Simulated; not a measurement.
# SiO2: from the listed structure to its properties, part 2 of 3

Aim: for SiO2, relax cell and atoms, see whether it has a gap, which orbitals make up the states near it and how charge is shared and get the carriers' masses.

DFT r2SCAN, scalar-relativistic, plane waves, PAW.

### Step 3. Relaxing cell and atoms

input.yaml reads:

```yaml
crystal:
  lattice:
    - [-2.37405, 2.37405, 3.744]
    - [2.37405, -2.37405, 3.744]
    - [2.37405, 2.37405, -3.744]
  atoms:
    - { symbol: Si, position: [0.0, 0.0, 0.0] }
    - { symbol: Si, position: [0.75, 0.25, 0.5] }
    - { symbol: O, position: [0.99838, 0.625, 0.87338] }
    - { symbol: O, position: [0.375, 0.24838, 0.37338] }
    - { symbol: O, position: [0.75162, 0.125, 0.12662] }
    - { symbol: O, position: [0.875, 0.00162, 0.62662] }
basis:
  ecutwfc: 500
kpoints:
  mp_grid: { grid: [8, 8, 8] }
hamiltonian:
  xc: r2scan
scf:
  occupations: { method: gaussian, width: 0.02 }
output:
  forces: true
  stress: true
  eigenvalues: true
relax:
  adjacent_minimum: "off"
  f_tol: 0.005
  max_steps: 80
  cell: { stress_tol: 0.05 }
```

Command:

```
$ dft run input.yaml --threads 1 --pin off --max-ram 2560MiB --backend cpu --events-out ev --progress --plain --runs-dir out
```

What it wrote:

```text
Warning: RAYON_NUM_THREADS=1 ignored (pool sized by the plan → 1); use --threads N
[... 10 set-up lines as earlier in the session ...]
Crystal: 6 atoms, lattice volume = 84.406 Å³
Basis set: ecut = 500 eV, 2141 PW (Γ), exchange–correlation on 160×160×160 points (64 copies of the dense FFT grid, shifted against one another)
Bands: 22, of which v1, the nominal top of the filled ones, is band 16 counted from 1 (15 counted from 0)
[... 2 set-up lines as earlier in the session ...]
k-points: 59 of 512 (time reversal used)
[... 10 set-up lines as earlier in the session ...]
SCF iter   1: F=—  HF=-3559.947767 eV  |F-HF|=—  |Δ(HF+E_count)|=         —  Δρ=7.33e-3  dr2=4.61e-2  dr2_τ=5.21e-1  ethr=1.77e-3  ⟨swp⟩=7.1  Hψ=7781  notcnv=0
preconditioner: auto → none  [insulator: Δε(μ)=6.738 eV  Ē_g=17.917 eV  σ=0.020 eV  W_gap=1.00  n_scr=14 (ndim 8)  ℏωp=22.9 eV  f_vac=0.207  D(μ)=0.00/eV (n_scr^D=0)  ε∞_Penn≈2.6]
SCF iter   2: F=—  HF=-3560.112042 eV  |F-HF|=—  |Δ(HF+E_count)|=   1.64e-1  Δρ=4.55e-3  dr2=6.72e-3  dr2_τ=1.53e-3  ethr=1.44e-4  ⟨swp⟩=3.0  Hψ=3208  notcnv=0  defer=107
SCF iter   3: F=—  HF=-3560.111787 eV  |F-HF|=—  |Δ(HF+E_count)|=   2.55e-4  Δρ=1.55e-3  dr2=1.07e-3  dr2_τ=1.12e-4  ethr=2.10e-5  ⟨swp⟩=3.0  Hψ=2382  notcnv=0  defer=107
SCF iter   4: F=—  HF=-3560.111749 eV  |F-HF|=—  |Δ(HF+E_count)|=   3.73e-5  Δρ=2.37e-4  dr2=3.11e-5  dr2_τ=3.36e-6  ethr=3.34e-6  ⟨swp⟩=2.1  Hψ=2114  notcnv=0  defer=107
SCF iter   5: F=—  HF=-3560.111741 eV  |F-HF|=—  |Δ(HF+E_count)|=   8.74e-6  Δρ=5.16e-5  dr2=1.19e-6  dr2_τ=1.25e-7  ethr=9.73e-8  ⟨swp⟩=2.0  Hψ=2070  notcnv=0  defer=107
SCF iter   6: F=-3560.111741 eV  HF=-3560.111741 eV  |F-HF|=1.22e-8  |Δ(HF+E_count)|=   6.31e-7  Δρ=9.85e-6  dr2=5.36e-8  dr2_τ=2.53e-9  ethr=3.13e-10  ⟨swp⟩=11.1  Hψ=6878  notcnv=0
SCF 1 converged in 6 iterations: F = -3560.111741 eV  dr2 = 5.36e-8
relax step   1: F+E_penalty+E_count = -3560.11174119 eV  Δ(F+E_penalty+E_count) = +0.000e0 eV  max|allowed force component| = 1.927e-1 eV/Å  Δτ_max = 0.0000 Å  P = -1.319 GPa  Ω = 84.406 Å³  (6 SCF iters, dr2 threshold 1.00e-7 eV, accepted)
Crystal: 6 atoms, lattice volume = 84.581 Å³
Basis set: ecut = 500 eV, 2173 PW (Γ), exchange–correlation on 160×160×160 points (64 copies of the dense FFT grid, shifted against one another)
Initial density: handed on by an earlier stage of this run
Initial wavefunctions: those handed on with the density
iter 1 solved again at ethr=3.41e-6 eV; its pass at ethr=3.10e-3 eV (dr2=1.09e-3 eV) is discarded
SCF iter   1: F=—  HF=-3560.120194 eV  |F-HF|=—  |Δ(HF+E_count)|=         —  Δρ=1.43e-3  dr2=1.10e-3  dr2_τ=1.52e-2  ethr=3.41e-6  ⟨swp⟩=2.7  Hψ=8283  notcnv=0
preconditioner: auto → none  [insulator: Δε(μ)=6.701 eV  Ē_g=17.849 eV  σ=0.020 eV  W_gap=1.00  n_scr=14 (ndim 8)  ℏωp=22.8 eV  f_vac=0.211  D(μ)=0.00/eV (n_scr^D=0)  ε∞_Penn≈2.6]
SCF iter   2: F=—  HF=-3560.123541 eV  |F-HF|=—  |Δ(HF+E_count)|=   3.35e-3  Δρ=6.92e-4  dr2=2.19e-4  dr2_τ=1.65e-5  ethr=3.41e-6  ⟨swp⟩=2.0  Hψ=2592  notcnv=0
SCF iter   3: F=—  HF=-3560.123568 eV  |F-HF|=—  |Δ(HF+E_count)|=   2.75e-5  Δρ=2.23e-4  dr2=2.40e-5  dr2_τ=3.45e-6  ethr=6.84e-7  ⟨swp⟩=2.0  Hψ=2001  notcnv=0
SCF iter   4: F=—  HF=-3560.123566 eV  |F-HF|=—  |Δ(HF+E_count)|=   2.73e-6  Δρ=7.89e-5  dr2=1.93e-6  dr2_τ=2.36e-7  ethr=7.50e-8  ⟨swp⟩=2.0  Hψ=2006  notcnv=0
SCF iter   5: F=-3560.123567 eV  HF=-3560.123567 eV  |F-HF|=6.86e-8  |Δ(HF+E_count)|=   1.44e-6  Δρ=2.16e-5  dr2=2.62e-7  dr2_τ=4.05e-8  ethr=1.87e-9  ⟨swp⟩=7.0  Hψ=6792  notcnv=0
SCF 2 converged in 5 iterations: F = -3560.123567 eV  dr2 = 2.62e-7
relax step   2: F+E_penalty+E_count = -3560.12356713 eV  Δ(F+E_penalty+E_count) = -1.183e-2 eV  max|allowed force component| = 1.527e-1 eV/Å  Δτ_max = 0.0087 Å  P = -0.762 GPa  Ω = 84.581 Å³  energy of the carried Pulay correction = -6.272e-5 eV  (5 SCF iters, dr2 threshold 6.00e-7 eV, accepted)
Crystal: 6 atoms, lattice volume = 87.204 Å³
Basis set: ecut = 500 eV, 2197 PW (Γ), exchange–correlation on 160×160×160 points (64 copies of the dense FFT grid, shifted against one another)
iter 1 solved again at ethr=1.41e-4 eV; its pass at ethr=3.10e-3 eV (dr2=4.51e-2 eV) is discarded
SCF iter   1: F=—  HF=-3559.874817 eV  |F-HF|=—  |Δ(HF+E_count)|=         —  Δρ=8.89e-3  dr2=4.54e-2  dr2_τ=6.64e-1  ethr=1.41e-4  ⟨swp⟩=1.8  Hψ=8371  notcnv=0
preconditioner: auto → none  [insulator: Δε(μ)=6.527 eV  Ē_g=17.718 eV  σ=0.020 eV  W_gap=1.00  n_scr=14 (ndim 8)  ℏωp=22.5 eV  f_vac=0.239  D(μ)=0.00/eV (n_scr^D=0)  ε∞_Penn≈2.6]
SCF iter   2: F=—  HF=-3560.148341 eV  |F-HF|=—  |Δ(HF+E_count)|=   2.74e-1  Δρ=4.05e-3  dr2=7.28e-3  dr2_τ=7.76e-4  ethr=1.41e-4  ⟨swp⟩=3.0  Hψ=2927  notcnv=0
SCF iter   3: F=—  HF=-3560.149290 eV  |F-HF|=—  |Δ(HF+E_count)|=   9.50e-4  Δρ=1.50e-3  dr2=8.70e-4  dr2_τ=1.25e-4  ethr=2.28e-5  ⟨swp⟩=2.0  Hψ=2360  notcnv=0
SCF iter   4: F=—  HF=-3560.149234 eV  |F-HF|=—  |Δ(HF+E_count)|=   5.62e-5  Δρ=4.98e-4  dr2=7.30e-5  dr2_τ=1.35e-5  ethr=2.72e-6  ⟨swp⟩=2.0  Hψ=2272  notcnv=0
SCF iter   5: F=—  HF=-3560.149282 eV  |F-HF|=—  |Δ(HF+E_count)|=   4.76e-5  Δρ=1.49e-4  dr2=5.86e-6  dr2_τ=8.31e-7  ethr=2.28e-7  ⟨swp⟩=2.7  Hψ=2471  notcnv=0
SCF iter   6: F=-3560.149286 eV  HF=-3560.149286 eV  |F-HF|=9.64e-8  |Δ(HF+E_count)|=   4.28e-6  Δρ=2.30e-5  dr2=1.53e-7  dr2_τ=2.03e-8  ethr=1.87e-9  ⟨swp⟩=4.9  Hψ=6976  notcnv=0
SCF 3 converged in 6 iterations: F = -3560.149286 eV  dr2 = 1.53e-7
relax step   3: F+E_penalty+E_count = -3560.14928618 eV  Δ(F+E_penalty+E_count) = -2.572e-2 eV  max|allowed force component| = 1.071e-1 eV/Å  Δτ_max = 0.0576 Å  P = -0.448 GPa  Ω = 87.204 Å³  energy of the carried Pulay correction = -9.893e-4 eV  (6 SCF iters, dr2 threshold 6.00e-7 eV, accepted)
Crystal: 6 atoms, lattice volume = 87.751 Å³
iter 1 solved again at ethr=1.43e-5 eV; its pass at ethr=3.10e-3 eV (dr2=4.59e-3 eV) is discarded
SCF iter   1: F=—  HF=-3560.141668 eV  |F-HF|=—  |Δ(HF+E_count)|=         —  Δρ=2.87e-3  dr2=5.02e-3  dr2_τ=8.10e-2  ethr=1.43e-5  ⟨swp⟩=2.9  Hψ=8505  notcnv=0
preconditioner: auto → none  [insulator: Δε(μ)=6.602 eV  Ē_g=17.828 eV  σ=0.020 eV  W_gap=1.00  n_scr=14 (ndim 8)  ℏωp=22.4 eV  f_vac=0.240  D(μ)=0.00/eV (n_scr^D=0)  ε∞_Penn≈2.6]
SCF iter   2: F=—  HF=-3560.154713 eV  |F-HF|=—  |Δ(HF+E_count)|=   1.30e-2  Δρ=1.35e-3  dr2=8.78e-4  dr2_τ=7.55e-5  ethr=1.43e-5  ⟨swp⟩=2.9  Hψ=2702  notcnv=0
SCF iter   3: F=—  HF=-3560.154586 eV  |F-HF|=—  |Δ(HF+E_count)|=   1.27e-4  Δρ=4.46e-4  dr2=8.85e-5  dr2_τ=1.30e-5  ethr=2.74e-6  ⟨swp⟩=2.0  Hψ=2006  notcnv=0
SCF iter   4: F=—  HF=-3560.154568 eV  |F-HF|=—  |Δ(HF+E_count)|=   1.77e-5  Δρ=1.68e-4  dr2=7.32e-6  dr2_τ=9.87e-7  ethr=2.76e-7  ⟨swp⟩=2.0  Hψ=2006  notcnv=0
SCF iter   5: F=—  HF=-3560.154571 eV  |F-HF|=—  |Δ(HF+E_count)|=   2.57e-6  Δρ=4.13e-5  dr2=1.01e-6  dr2_τ=1.42e-7  ethr=2.29e-8  ⟨swp⟩=2.0  Hψ=2009  notcnv=0
SCF iter   6: F=-3560.154571 eV  HF=-3560.154571 eV  |F-HF|=1.17e-8  |Δ(HF+E_count)|=   1.03e-7  Δρ=8.33e-6  dr2=3.39e-8  dr2_τ=1.60e-9  ethr=1.87e-9  ⟨swp⟩=5.8  Hψ=5783  notcnv=0
SCF 4 converged in 6 iterations: F = -3560.154571 eV  dr2 = 3.39e-8
relax step   4: F+E_penalty+E_count = -3560.15457056 eV  Δ(F+E_penalty+E_count) = -5.284e-3 eV  max|allowed force component| = 1.703e-2 eV/Å  Δτ_max = 0.0204 Å  P = +0.376 GPa  Ω = 87.751 Å³  energy of the carried Pulay correction = -1.179e-3 eV  (6 SCF iters, dr2 threshold 6.00e-7 eV, accepted)
Crystal: 6 atoms, lattice volume = 89.196 Å³
Basis set: ecut = 500 eV, 2229 PW (Γ), exchange–correlation on 160×160×160 points (64 copies of the dense FFT grid, shifted against one another)
iter 1 solved again at ethr=2.69e-5 eV; its pass at ethr=3.10e-3 eV (dr2=8.61e-3 eV) is discarded
SCF iter   1: F=—  HF=-3560.114321 eV  |F-HF|=—  |Δ(HF+E_count)|=         —  Δρ=3.83e-3  dr2=9.15e-3  dr2_τ=1.53e-1  ethr=2.69e-5  ⟨swp⟩=2.5  Hψ=8225  notcnv=0
preconditioner: auto → none  [insulator: Δε(μ)=6.492 eV  Ē_g=17.751 eV  σ=0.020 eV  W_gap=1.00  n_scr=14 (ndim 8)  ℏωp=22.2 eV  f_vac=0.253  D(μ)=0.00/eV (n_scr^D=0)  ε∞_Penn≈2.6]
SCF iter   2: F=—  HF=-3560.157425 eV  |F-HF|=—  |Δ(HF+E_count)|=   4.31e-2  Δρ=1.92e-3  dr2=1.62e-3  dr2_τ=1.66e-4  ethr=2.69e-5  ⟨swp⟩=3.0  Hψ=2951  notcnv=0
SCF iter   3: F=—  HF=-3560.157248 eV  |F-HF|=—  |Δ(HF+E_count)|=   1.78e-4  Δρ=4.89e-4  dr2=9.83e-5  dr2_τ=2.15e-5  ethr=5.07e-6  ⟨swp⟩=3.0  Hψ=2580  notcnv=0
SCF iter   4: F=—  HF=-3560.157246 eV  |F-HF|=—  |Δ(HF+E_count)|=   1.73e-6  Δρ=2.09e-4  dr2=1.23e-5  dr2_τ=1.27e-6  ethr=3.07e-7  ⟨swp⟩=2.0  Hψ=2024  notcnv=0
SCF iter   5: F=—  HF=-3560.157249 eV  |F-HF|=—  |Δ(HF+E_count)|=   3.37e-6  Δρ=7.00e-5  dr2=3.22e-6  dr2_τ=3.06e-7  ethr=3.85e-8  ⟨swp⟩=2.0  Hψ=2006  notcnv=0
SCF iter   6: F=-3560.157248 eV  HF=-3560.157249 eV  |F-HF|=9.92e-8  |Δ(HF+E_count)|=   6.72e-7  Δρ=1.68e-5  dr2=1.67e-7  dr2_τ=6.52e-9  ethr=1.87e-9  ⟨swp⟩=3.7  Hψ=6051  notcnv=0
SCF 5 converged in 6 iterations: F = -3560.157248 eV  dr2 = 1.67e-7
relax step   5: F+E_penalty+E_count = -3560.15724843 eV  Δ(F+E_penalty+E_count) = -2.678e-3 eV  max|allowed force component| = 4.119e-3 eV/Å  Δτ_max = 0.0277 Å  P = +0.050 GPa  Ω = 89.196 Å³  energy of the carried Pulay correction = -1.674e-3 eV  (6 SCF iters, dr2 threshold 6.00e-7 eV, accepted)
Crystal: 6 atoms, lattice volume = 89.463 Å³
Basis set: ecut = 500 eV, 2261 PW (Γ), exchange–correlation on 160×160×160 points (64 copies of the dense FFT grid, shifted against one another)
iter 1 solved again at ethr=9.37e-7 eV; its pass at ethr=3.10e-3 eV (dr2=3.00e-4 eV) is discarded
SCF iter   1: F=—  HF=-3560.156477 eV  |F-HF|=—  |Δ(HF+E_count)|=         —  Δρ=7.42e-4  dr2=3.47e-4  dr2_τ=5.81e-3  ethr=9.37e-7  ⟨swp⟩=2.3  Hψ=7713  notcnv=0
preconditioner: auto → none  [insulator: Δε(μ)=6.542 eV  Ē_g=17.800 eV  σ=0.020 eV  W_gap=1.00  n_scr=14 (ndim 8)  ℏωp=22.2 eV  f_vac=0.252  D(μ)=0.00/eV (n_scr^D=0)  ε∞_Penn≈2.6]
SCF iter   2: F=—  HF=-3560.157272 eV  |F-HF|=—  |Δ(HF+E_count)|=   7.95e-4  Δρ=3.94e-4  dr2=6.70e-5  dr2_τ=7.07e-6  ethr=9.37e-7  ⟨swp⟩=2.0  Hψ=2596  notcnv=0
SCF iter   3: F=—  HF=-3560.157265 eV  |F-HF|=—  |Δ(HF+E_count)|=   7.40e-6  Δρ=1.45e-4  dr2=1.18e-5  dr2_τ=2.42e-6  ethr=2.09e-7  ⟨swp⟩=2.1  Hψ=1946  notcnv=0
SCF iter   4: F=—  HF=-3560.157264 eV  |F-HF|=—  |Δ(HF+E_count)|=   1.35e-6  Δρ=4.66e-5  dr2=6.90e-7  dr2_τ=5.51e-8  ethr=3.70e-8  ⟨swp⟩=2.0  Hψ=2006  notcnv=0
SCF iter   5: F=—  HF=-3560.157264 eV  |F-HF|=—  |Δ(HF+E_count)|=   1.00e-7  Δρ=2.07e-5  dr2=3.11e-7  dr2_τ=2.43e-8  ethr=2.16e-9  ⟨swp⟩=2.0  Hψ=2100  notcnv=0
SCF iter   6: F=-3560.157264 eV  HF=-3560.157264 eV  |F-HF|=1.55e-8  |Δ(HF+E_count)|=   1.41e-8  Δρ=6.37e-6  dr2=2.68e-8  dr2_τ=6.31e-10  ethr=8.63e-11  ⟨swp⟩=3.4  Hψ=5680  notcnv=0
SCF 6 converged in 6 iterations: F = -3560.157264 eV  dr2 = 2.68e-8
relax step   6: F+E_penalty+E_count = -3560.15726372 eV  Δ(F+E_penalty+E_count) = -1.529e-5 eV  max|allowed force component| = 5.858e-4 eV/Å  Δτ_max = 0.0054 Å  P = +0.007 GPa  Ω = 89.463 Å³  energy of the carried Pulay correction = -1.765e-3 eV  (6 SCF iters, dr2 threshold 2.76e-8 eV, accepted)
Initial wavefunctions: pseudopotential atomic-orbital guess (no wavefunctions were taken with the density)
iter 1 solved again at ethr=1.49e-7 eV; its pass at ethr=3.10e-3 eV (dr2=4.78e-5 eV) is discarded
SCF iter   1: F=—  HF=-3560.154670 eV  |F-HF|=—  |Δ(HF+E_count)|=         —  Δρ=3.09e-4  dr2=4.36e-6  dr2_τ=7.14e-6  ethr=1.49e-7  ⟨swp⟩=3.0  Hψ=11755  notcnv=0
preconditioner: auto → none  [insulator: Δε(μ)=6.579 eV  Ē_g=17.830 eV  σ=0.020 eV  W_gap=1.00  n_scr=14 (ndim 8)  ℏωp=22.2 eV  f_vac=0.252  D(μ)=0.00/eV (n_scr^D=0)  ε∞_Penn≈2.6]
SCF iter   2: F=—  HF=-3560.158523 eV  |F-HF|=—  |Δ(HF+E_count)|=   3.85e-3  Δρ=1.58e-4  dr2=1.54e-6  dr2_τ=1.28e-5  ethr=1.36e-8  ⟨swp⟩=3.1  Hψ=2970  notcnv=0
SCF iter   3: F=—  HF=-3560.158580 eV  |F-HF|=—  |Δ(HF+E_count)|=   5.69e-5  Δρ=7.48e-5  dr2=2.63e-7  dr2_τ=2.98e-6  ethr=4.82e-9  ⟨swp⟩=2.0  Hψ=2539  notcnv=0
SCF iter   4: F=—  HF=-3560.158583 eV  |F-HF|=—  |Δ(HF+E_count)|=   3.21e-6  Δρ=1.77e-5  dr2=1.45e-8  dr2_τ=1.66e-7  ethr=8.23e-10  ⟨swp⟩=2.0  Hψ=2249  notcnv=0
SCF iter   5: F=—  HF=-3560.158583 eV  |F-HF|=—  |Δ(HF+E_count)|=   5.34e-8  Δρ=1.71e-6  dr2=1.34e-9  dr2_τ=8.31e-10  ethr=4.52e-11  ⟨swp⟩=2.0  Hψ=2242  notcnv=0
SCF iter   6: F=-3560.158583 eV  HF=-3560.158583 eV  |F-HF|=1.50e-11  |Δ(HF+E_count)|=   1.11e-9  Δρ=2.70e-7  dr2=5.06e-11  dr2_τ=9.48e-12  ethr=1.00e-12  ⟨swp⟩=3.5  Hψ=5536  notcnv=0
SCF 7 converged in 6 iterations: F = -3560.158583 eV  dr2 = 5.06e-11
relax step   7: F+E_penalty+E_count = -3560.15858341 eV  Δ(F+E_penalty+E_count) = -1.320e-3 eV  max|allowed force component| = 6.202e-4 eV/Å  Δτ_max = 0.0000 Å  P = -0.003 GPa  Ω = 89.463 Å³  stress off target by 6.43e-3 GPa  SCF on the basis re-selected at this cell (its energy is not comparable with the rows above)  (6 SCF iters)
basis re-selected at this cell: Δ(F+E_penalty+E_count) = -1.320e-3 eV, ΔP = -0.010 GPa vs the last step (what re-selecting the basis moved, of the pressure what is left beyond the Pulay correction that the steps carried, after the strain that the cell walked since its last selection, with what the two solves' SCF thresholds leave and, on support functions, any second-order correction that the steps lacked; it is no measure of the basis error at this ecutwfc). This SCF's stress stands 6.43e-3 GPa from its target on what of the cell is left free (relax.cell.stress_tol is 5.00e-2 GPa) and its largest allowed force component is 6.20e-4 eV/Å (relax.f_tol is 5.00e-3 eV/Å): within both
SCF converged after 6 iterations
Free energy (F): -3560.158583 eV
Harris-Foulkes:  -3560.158583 eV  (|F-HF|=1.50e-11)
Internal energy: -3560.158583 eV  (E = F + TS)
E sigma→0 (E₀):  -3560.158583 eV
Fermi energy:    3.627941 eV
--- Per-component energies (eV) ---
  E_band       = -211.454599
  E_kinetic    = 810.183579
  E_local      = -2342.141341  (includes V_loc(G=0)·N_el)
  E_nonlocal   = 236.028197
  E_hartree    = 869.907675
  E_xc         = -400.051495
  E_vxc        = -529.742229  (∫ρ·V_xc dr)
  E_paw        = -1683.799456  (= ΣΔE_a)
  E_vpaw       = -159.109819  (= ΣTr[D̂ρ^β])
  E_aug_tail   = 0.004225  (compensation charges beyond the density's cutoff)
  E_vtau       = 33.507806  (kinetic-family band-sum trace: ∫τ·v_τ [+ j·A + Jᵃ·Aᵃ] dr)
  E_ewald      = -1050.009338
  E_core_change = -0.280630  (= ΣΔE_core)
  E_smearing   = -0.000000  (= −TS)
  E_closure    = 0.000000  (closes the sum)
  Σ components = -3560.158583   (vs F -3560.158583, Δ=0.00e0)
--- Forces (eV/Å), atoms counted from 1 ---
  atom   1  Si     0.00000000    -0.00000000    -0.00000000
  atom   2  Si     0.00000000     0.00000000     0.00000000
  atom   3  O     -0.00000000    -0.00062017     0.00000000
  atom   4  O     -0.00062017    -0.00000000     0.00000000
  atom   5  O     -0.00000000     0.00062017     0.00000000
  atom   6  O      0.00062017     0.00000000    -0.00000000
  max |Σ_I F_I| component: 1.21e-17 eV/Å
--- Stress (GPa, compression-positive) ---
       -0.006426       0.000000       0.000000
        0.000000      -0.006426       0.000000
        0.000000       0.000000       0.003555
  P = ⅓ Tr σ = -0.0031 GPa (-0.031 kbar)
--- Band table (eV; the first three rows and the last of 59) ---
  k-point 0: bands = ["-19.8273", "-17.7796", "-17.7796", "-17.7203", "-8.9095", "-5.2202", "-5.2202", "-4.9485", "-2.2333", "-1.7906", "-1.2578", "-1.2578", "-1.2054", "-0.3661", "0.3496", "0.3496", "6.9063", "10.0724", "12.0787", "12.1067", "12.1067", "13.1983"]
  k-point 1: bands = ["-19.7633", "-17.8796", "-17.7833", "-17.7280", "-8.7514", "-5.3615", "-5.1404", "-4.8613", "-2.2736", "-1.7356", "-1.4481", "-1.2671", "-1.2619", "-0.3353", "0.3013", "0.3041", "7.2449", "10.2882", "11.4994", "11.9020", "12.6821", "12.8686"]
  k-point 2: bands = ["-19.5771", "-18.1490", "-17.7912", "-17.7485", "-8.3118", "-5.7181", "-4.9296", "-4.6975", "-2.3805", "-1.8237", "-1.6239", "-1.4423", "-1.2347", "-0.3106", "0.1772", "0.1952", "8.1272", "10.7902", "11.1495", "11.4960", "12.6377", "12.9169"]
  k-point 58: bands = ["-18.9083", "-18.9083", "-17.8114", "-17.8114", "-6.7702", "-6.7702", "-4.6281", "-4.6281", "-2.1649", "-2.1649", "-1.7443", "-1.7443", "-1.1528", "-1.1528", "0.0350", "0.0350", "9.9862", "9.9862", "11.4767", "11.4767", "13.0298", "13.0298"]
--- Relaxed structure (6 steps of the walk, 6 accepted, 1 SCFs on fresh bases) ---
  F+E_penalty+E_count = -3560.15858341 eV   max|allowed force component| = 6.202e-4 eV/Å   (the final SCF, on the basis selected at the relaxed cell)
  cell:  # Å, volume = 89.4629 Å³
    - [-2.473244574637114, 2.473244574637114, 3.656357198056391]
    - [2.473244574637114, -2.473244574637114, 3.656357198056391]
    - [2.473244574637114, 2.473244574637114, -3.656357198056391]
  atoms:
    - { symbol: Si, position: [3.044592356200037e-19, 1.8267554137200197e-19, 4.871347769920057e-19] }
    - { symbol: Si, position: [0.7499999999999999, 0.25, 0.49999999999999994] }
    - { symbol: O, position: [0.9731664988634893, 0.625, 0.8481664988634893] }
    - { symbol: O, position: [0.37499999999999994, 0.22316649886348913, 0.34816649886348905] }
    - { symbol: O, position: [0.7768335011365106, 0.12499999999999994, 0.15183350113651084] }
    - { symbol: O, position: [0.8749999999999999, 0.026833501136510937, 0.6518335011365108] }
```

Wall time 3.2 min (1 thread of Arm Neoverse V1, shared host); peak memory 0.62 GiB.

The steps of the relaxation:

```
step  energy from step 1 (eV/cell)  largest force component (eV/Å)  pressure (GPa)  volume (Å³)
   1                        0.0000                          0.1927           -1.32        84.41
   2                       -0.0118                          0.1527           -0.76        84.58
   3                       -0.0375                          0.1071           -0.45        87.20
   4                       -0.0428                          0.0170            0.38        87.75
   5                       -0.0455                          0.0041            0.05        89.20
   6                       -0.0455                          0.0006            0.01        89.46
   7                       -0.0468                          0.0006            0.00        89.46
```

Step 1 is the start. Step 7 repeats the geometry before it on a plane-wave basis chosen anew for that cell, so its energy need not be comparable with the rows above.

Lengths and angles in the start's conventional setting:

|  | before | after | change |
| --- | --- | --- | --- |
| a (Å) | 4.748 | 4.946 | +4.2 % |
| b (Å) | 4.748 | 4.946 | +4.2 % |
| c (Å) | 7.488 | 7.313 | -2.3 % |
| volume (Å³/atom) | 14.07 | 14.91 | +6.0 % |
| shortest distance (Å) | 1.621 | 1.613 | -0.5 % |
| space group (0.01 Å) | I-42d | I-42d | same |

Forces and stress were held to the start's 8 operations: a distortion of lower symmetry was not tested.

### Step 4. A run with other settings

input.yaml reads:

```yaml
crystal:
  lattice:
    - [-2.4732445746, 2.4732445746, 3.6563571981]
    - [2.4732445746, -2.4732445746, 3.6563571981]
    - [2.4732445746, 2.4732445746, -3.6563571981]
  atoms:
    - { symbol: Si, position: [0.0, 0.0, 0.0] }
    - { symbol: Si, position: [0.75, 0.25, 0.5] }
    - { symbol: O, position: [0.9731664989, 0.625, 0.8481664989] }
    - { symbol: O, position: [0.375, 0.2231664989, 0.3481664989] }
    - { symbol: O, position: [0.7768335011, 0.125, 0.1518335011] }
    - { symbol: O, position: [0.875, 0.0268335011, 0.6518335011] }
basis:
  ecutwfc: 500
kpoints:
  mp_grid: { grid: [8, 8, 8] }
  KSPACING: 60
hamiltonian:
  xc: r2scan
scf:
  occupations: { method: gaussian, width: 0.02 }
  max_iter: 60
output:
  forces: true
  eigenvalues: true
  stress: true
```

Command:

```
$ dft run input.yaml --threads 1 --pin off --max-ram 2560MiB --backend cpu --events-out ev --progress --plain --runs-dir out
```

What it wrote:

```text
Error: YAML parse error: error: line 17 column 3: unknown field `KSPACING`, expected one of mp_grid, list, band_path, initial_grid, further_shifts
  --> <input>:17:3
   |
15 | kpoints:
16 |   mp_grid: { grid: [8, 8, 8] }
17 |   KSPACING: 60
   |   ^ unknown field `KSPACING`, expected one of mp_grid, list, band_path, initial_grid, further_shifts
18 | hamiltonian:
19 |   xc: r2scan
   |
```

Wall time 0.01 s (1 thread of Arm Neoverse V1, shared host); peak memory 0.06 GiB.

### Step 5. What went wrong

Nothing was computed: the input was turned down at the start. It says: «line 17 column 3: unknown field `KSPACING`, expected one of mp_grid, list, band_path, initial_grid, further_shifts»

The suspect setting: kpoints.KSPACING is 60. A setting was typed under another program's name, or in the wrong section.

The cure: delete kpoints.KSPACING.

(Part 2 of 3 ends here.)
